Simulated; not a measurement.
# TiSiIr: one candidate structure, part 3 of 3

Where does TiSiIr go from the start given, structure listed in a database for this formula (Pnma, No. 62)?

DFT PBE, scalar-relativistic, plane waves, PAW. The steps go on from the part before.

**4. Variant: ecutrho_ratio 8, mp_grid.grid [2, 3, 2], scf.algorithm direct_min**

Contents of input.yaml:

```yaml
crystal:
  lattice:
    - [6.2744782464, 0.0, 0.0]
    - [0.0, 3.8752593646, 0.0]
    - [0.0, 0.0, 7.2441112374]
  atoms:
    - { symbol: Ti, position: [0.0230929775, 0.25, 0.1797580909] }
    - { symbol: Ti, position: [0.5230929775, 0.25, 0.3202419091] }
    - { symbol: Ti, position: [0.9769070225, 0.75, 0.8202419091] }
    - { symbol: Ti, position: [0.4769070225, 0.75, 0.6797580909] }
    - { symbol: Si, position: [0.7717344068, 0.25, 0.624106442] }
    - { symbol: Si, position: [0.2717344068, 0.25, 0.875893558] }
    - { symbol: Si, position: [0.2282655932, 0.75, 0.375893558] }
    - { symbol: Si, position: [0.7282655932, 0.75, 0.124106442] }
    - { symbol: Ir, position: [0.1564964143, 0.25, 0.5611851245] }
    - { symbol: Ir, position: [0.6564964143, 0.25, 0.9388148755] }
    - { symbol: Ir, position: [0.8435035857, 0.75, 0.4388148755] }
    - { symbol: Ir, position: [0.3435035857, 0.75, 0.0611851245] }
basis:
  ecutwfc: 420
  ecutrho_ratio: 8
kpoints:
  mp_grid: { grid: [2, 3, 2] }
hamiltonian:
  xc: pbe
scf:
  occupations: { method: gaussian, width: 0.1 }
  algorithm: direct_min
output:
  forces: true
  eigenvalues: true
  stress: true
```

The run is started by

```sh
> dft run input.yaml --threads 1 --pin off --max-ram 2560MiB --backend cpu --events-out ev --progress --plain --runs-dir out
```

Log:

```text
Warning: RAYON_NUM_THREADS=1 ignored (pool sized by the plan → 1); use --threads N
Engine: dft, aarch64-unknown-linux-gnu
Pseudopotentials: kind: paw
Pseudopotential: Ti, paw, valence charge 12, recommended cutoff 420 eV (normal), Ti.paw
Pseudopotential: Si, paw, valence charge 4, recommended cutoff 420 eV (normal), Si.paw
Pseudopotential: Ir, paw, valence charge 17, recommended cutoff 420 eV (normal), Ir.paw
Functional definition: PBE
  parameter kappa = 0.804
  parameter beta = 0.06672455060314922
  exchange = pbe_x(kappa = kappa, mu = beta*pi^2/3)
  correlation = pbe_c(beta = beta)
Crystal: 12 atoms, lattice volume = 176.142 Å³
Basis set: ecut = 420 eV, 3449 PW (Γ), exchange–correlation on 120×80×144 points (8 copies of the dense FFT grid, shifted against one another)
Bands: 80, of which v1, the nominal top of the filled ones, is band 66 counted from 1 (65 counted from 0)
Symmetry: 8 space group operations
Space group: Pnma (ITA 62), of the structure as read, at distance tolerance 5.6e-5 Å
k-points: 8 of 12
Non-local potential: Ti, projectors of the file, l = 0: 3, l = 1: 2, l = 2: 3, l = 3: 1
Non-local potential: Si, projectors of the file, l = 0: 2, l = 1: 2, l = 2: 2
Non-local potential: Ir, projectors of the file, l = 0: 3, l = 1: 2, l = 2: 2, l = 3: 1
PAW form: soft (Blöchl's): semilocal exchange-correlation on the pseudo side does not see the compensation charge
PAW one-centre angular grid: Ti, 590 points (default); XC on 64 Gauss nodes
PAW one-centre angular grid: Si, 110 points (default); XC on 64 Gauss nodes
PAW one-centre angular grid: Ir, 590 points (default); XC on 64 Gauss nodes
Initial density: superposition of atomic densities (neutral atoms: chi_scale 0, normalization atom), corrected by the library's trained network
Initial wavefunctions: pseudopotential atomic-orbital guess
Functional: x = pbe(κ = 0.804, μ = 0.2195149727645171), c = pbe(β = 0.06672455060314922)
SCF iter   1: F=—  HF=-60294.995086 eV  |F-HF|=—  |Δ(HF+E_count)|=         —  Δρ=5.03e-3  dr2=2.23e-2  ethr=1.77e-3  ⟨swp⟩=5.0  Hψ=2589  notcnv=0
preconditioner: auto → Kerker (q_TF=auto, 2.600 Å⁻¹)  [metal: Δε(μ)=0.063 eV  Ē_g=5.329 eV  σ=0.100 eV  W_gap=0.34  n_scr=54 (ndim 8)  ℏωp=23.1 eV  f_vac=0.000  D(μ)=7.86/eV (n_scr^D=72)]
SCF iter   2: F=—  HF=-60294.995055 eV  |F-HF|=—  |Δ(HF+E_count)|=   3.04e-5  Δρ=1.69e-3  dr2=6.21e-3  ethr=1.69e-5  ⟨swp⟩=4.8  Hψ=1790  notcnv=0
SCF iter   3: F=—  HF=-60294.993760 eV  |F-HF|=—  |Δ(HF+E_count)|=   1.30e-3  Δρ=7.93e-4  dr2=2.02e-3  ethr=4.70e-6  ⟨swp⟩=3.1  Hψ=1425  notcnv=0
iter 4 solved again at ethr=2.81e-9 eV; its pass at ethr=1.53e-6 eV (dr2=3.70e-6 eV) is discarded
SCF iter   4: F=—  HF=-60294.993303 eV  |F-HF|=—  |Δ(HF+E_count)|=   4.57e-4  Δρ=5.29e-5  dr2=8.50e-6  ethr=2.81e-9  ⟨swp⟩=5.0  Hψ=3266  notcnv=0
eigensolver tolerance schedule calibrated: the retry pair's looser diagonalisation under-reported the residual by θ = 0.56 (0.21/decade); ethr = c·dr2/N_el runs at the constant in force after the calibration composes with the one it found (an armed cap, an earlier calibration), c = 2.4e-2
SCF iter   5: F=—  HF=-60294.993301 eV  |F-HF|=—  |Δ(HF+E_count)|=   1.66e-6  Δρ=8.51e-6  dr2=2.02e-7  ethr=1.52e-9  ⟨swp⟩=3.2  Hψ=1477  notcnv=0
SCF iter   6: F=-60294.993301 eV  HF=-60294.993301 eV  |F-HF|=5.09e-9  |Δ(HF+E_count)|=   6.56e-8  Δρ=1.53e-6  dr2=6.03e-9  ethr=3.60e-11  ⟨swp⟩=4.1  Hψ=1717  notcnv=0
SCF 1 converged in 6 iterations: F = -60294.993301 eV  dr2 = 6.03e-9
  Residual-converged pass: ⟨swp⟩=2.9  Hψ=1190  notcnv=0  max |occ|·‖R‖ = 6.3e-6 eV (tolerance 6.7e-6 eV)  dr2=6.15e-9  dr2_onsite=2.35e-10  max |Δocc| = 2.1e-9
SCF converged after 6 iterations
Stability not checked: this state was not tested for a lower state beside it, because a direct minimisation reached the state, and no test of it is asked (direct_minimisation; see scf.lower_state_search)
Free energy (F): -60294.993301 eV
Harris-Foulkes:  -60294.993301 eV  (|F-HF|=5.09e-9)
Internal energy: -60294.953524 eV  (E = F + TS)
E sigma→0 (E₀):  -60294.973412 eV
Entropy (-TS):   -0.039777 eV (-3.315 meV/atom)
Fermi energy:    16.895075 eV
--- Per-component energies (eV) ---
  E_band       = -1222.074564
  E_kinetic    = 3758.241750
  E_local      = -9654.699502  (includes V_loc(G=0)·N_el)
  E_nonlocal   = 418.937591
  E_hartree    = 3882.454137
  E_xc         = -1694.462027
  E_vxc        = -1891.295851  (∫ρ·V_xc dr)
  E_paw        = -43133.531110  (= ΣΔE_a)
  E_vpaw       = -1618.164275  (= ΣTr[D̂ρ^β])
  E_aug_tail   = -0.000067  (compensation charges beyond the density's cutoff)
  E_ewald      = -13871.894296
  E_smearing   = -0.039777  (= −TS)
  E_closure    = -0.000000  (closes the sum)
  Σ components = -60294.993301   (vs F -60294.993301, Δ=0.00e0)
--- Forces (eV/Å), atoms counted from 1 ---
  atom   1  Ti    -0.18934806     0.00000000    -0.02135345
  atom   2  Ti    -0.18934806     0.00000000     0.02135345
  atom   3  Ti     0.18934806    -0.00000000     0.02135345
  atom   4  Ti     0.18934806    -0.00000000    -0.02135345
  atom   5  Si     0.02931138    -0.00000000    -0.03208136
  atom   6  Si     0.02931138     0.00000000     0.03208136
  atom   7  Si    -0.02931138     0.00000000     0.03208136
  atom   8  Si    -0.02931138    -0.00000000    -0.03208136
  atom   9  Ir    -0.15737528    -0.00000000     0.02265471
  atom  10  Ir    -0.15737528     0.00000000    -0.02265471
  atom  11  Ir     0.15737528     0.00000000    -0.02265471
  atom  12  Ir     0.15737528    -0.00000000     0.02265471
  max |Σ_I F_I| component: 1.11e-16 eV/Å
--- Stress (GPa, compression-positive) ---
       -0.427231      -0.000000       0.000000
       -0.000000       0.924114      -0.000000
        0.000000      -0.000000       0.406537
  P = ⅓ Tr σ = 0.3011 GPa (3.011 kbar)
--- Band table (eV; the first three rows and the last of 8) ---
  k-point 0: bands = ["-75.3771", "-75.3770", "-75.3682", "-75.3681", "-40.3285", "-40.3201", "-40.3189", "-40.3098", "-32.3489", "-32.3463", "-32.3453", "-32.3432", "-32.3137", "-32.3135", "-32.2958", "-32.2950", "-32.2213", "-32.2200", "-32.2089", "-32.2088", "-16.6519", "-16.6350", "-16.6143", "-16.6041", "-16.5812", "-16.5753", "-16.5745", "-16.5697", "-16.5558", "-16.5350", "-16.4972", "-16.4941", "5.4843", "7.5429", "7.7224", "7.8429", "10.6583", "10.8509", "11.2062", "11.3184", "11.5221", "11.6997", "11.8104", "11.8885", "12.2517", "12.4275", "12.5797", "12.7498", "13.2471", "13.5399", "13.6178", "13.7591", "13.8147", "14.0284", "14.0609", "14.7106", "14.7444", "15.0562", "15.1424", "15.1772", "15.8906", "15.9500", "16.1630", "16.3667", "16.6865", "16.9408", "17.1314", "17.4019", "17.5199", "17.5973", "17.7881", "18.1426", "18.1763", "18.3414", "18.5487", "18.5691", "18.6246", "18.7890", "18.9467", "19.2972"]
  k-point 1: bands = ["-75.3771", "-75.3771", "-75.3682", "-75.3682", "-40.3261", "-40.3261", "-40.3125", "-40.3125", "-32.3477", "-32.3477", "-32.3441", "-32.3441", "-32.3136", "-32.3136", "-32.2954", "-32.2954", "-32.2206", "-32.2206", "-32.2088", "-32.2088", "-16.6439", "-16.6439", "-16.6104", "-16.6104", "-16.5743", "-16.5743", "-16.5737", "-16.5737", "-16.5449", "-16.5449", "-16.4969", "-16.4969", "6.1907", "6.1907", "8.0056", "8.0056", "11.0041", "11.0041", "11.1437", "11.1437", "11.5481", "11.5481", "11.9432", "11.9432", "12.2931", "12.2931", "13.0342", "13.0342", "13.1720", "13.1720", "13.2532", "13.2532", "14.3086", "14.3086", "14.4266", "14.4266", "14.8666", "14.8666", "15.2720", "15.2720", "15.6417", "15.6417", "16.2423", "16.2423", "16.8771", "16.8771", "17.1850", "17.1850", "17.7155", "17.7155", "17.8575", "17.8575", "18.3746", "18.3746", "18.5158", "18.5158", "18.5377", "18.5377", "19.3442", "19.3442"]
  k-point 2: bands = ["-75.3748", "-75.3748", "-75.3704", "-75.3703", "-40.3254", "-40.3207", "-40.3167", "-40.3115", "-32.3445", "-32.3441", "-32.3433", "-32.3428", "-32.3196", "-32.3188", "-32.3168", "-32.3155", "-32.2093", "-32.2092", "-32.2075", "-32.2071", "-16.6449", "-16.6364", "-16.6301", "-16.6180", "-16.6165", "-16.6060", "-16.5542", "-16.5529", "-16.5398", "-16.5279", "-16.5074", "-16.5037", "6.5602", "7.9731", "8.0559", "8.0645", "10.4258", "10.9924", "11.0354", "11.3597", "11.7147", "12.0290", "12.0449", "12.1327", "12.3524", "12.7901", "12.8368", "12.8691", "12.9027", "13.3513", "13.4556", "13.7918", "13.9423", "13.9635", "14.0181", "14.3578", "14.3817", "14.8292", "14.8505", "15.0936", "15.3046", "15.5338", "15.6124", "16.0458", "16.1926", "16.5398", "17.0252", "17.2355", "17.7643", "17.8257", "17.8759", "17.8781", "18.1934", "18.2099", "18.2209", "18.4041", "18.8348", "18.9042", "19.1353", "19.5919"]
  k-point 7: bands = ["-75.3748", "-75.3748", "-75.3703", "-75.3703", "-40.3211", "-40.3211", "-40.3160", "-40.3160", "-32.3439", "-32.3439", "-32.3437", "-32.3437", "-32.3191", "-32.3191", "-32.3158", "-32.3158", "-32.2092", "-32.2092", "-32.2074", "-32.2074", "-16.6257", "-16.6257", "-16.6147", "-16.6147", "-16.5989", "-16.5989", "-16.5921", "-16.5921", "-16.5337", "-16.5337", "-16.5041", "-16.5041", "7.4262", "7.4262", "7.9030", "7.9030", "10.6323", "10.6323", "10.7898", "10.7898", "12.0640", "12.0640", "12.0672", "12.0672", "12.4700", "12.4700", "12.9514", "12.9514", "13.3356", "13.3356", "13.3469", "13.3469", "13.5998", "13.5998", "14.4340", "14.4340", "14.5469", "14.5469", "15.1340", "15.1340", "15.5353", "15.5353", "16.2023", "16.2023", "16.7763", "16.7763", "17.0416", "17.0416", "17.6482", "17.6482", "18.0304", "18.0304", "18.1963", "18.1963", "18.5449", "18.5449", "18.9599", "18.9599", "19.0553", "19.0553"]
```

It took 48 s on 1 thread of Arm Neoverse V1, shared host; peak memory 0.74 GiB.

| run | ending | energy change | pressure (GPa) | gap (eV) | force (eV/Å) | cycles | time |
| --- | --- | --- | --- | --- | --- | --- | --- |
| step 3 | converged | 0 | 0.0 | 0.00 | 0.00 | - | 13 min |
| variant | converged | +12.4 meV/atom | 0.3 | 0.00 | 0.19 | 6 | 48 s |

Changing the numerical grids, k-point mesh and solver moves the energy by +12.4 meV/atom, and the pressure goes from 0.0 to 0.3 GPa and the largest force goes from 0.00 to 0.19 eV/Å. The mesh and an integration grid changed together, so this run can't say which moved the energy. These settings are too coarse to quote as the system's properties.

**5. Results**

The summary covers parts 1 to 3. Changes of volume or cell count from the first structure of part 1.

Formation energies count from the elements, computed with the same settings in runs not shown here.

| quantity | value |
| --- | --- |
| cell | a = 6.274 Å, b = 3.875 Å, c = 7.244 Å, α = 90.00°, β = 90.00°, γ = 90.00° |
| space group | Pnma (No. 62) |
| volume | 14.68 Å³/atom |
| gap on the mesh | none (metal) |
| formation energy from the elements | -0.997 eV/atom |

**Reading.** The space group stayed Pnma, and from the first guess the volume went from 14.50 to 14.68 Å³/atom. With -1.00 eV/atom it lies under the elements, which doesn't yet make it stable against other compounds of them. The runs treat Ir without spin-orbit coupling.
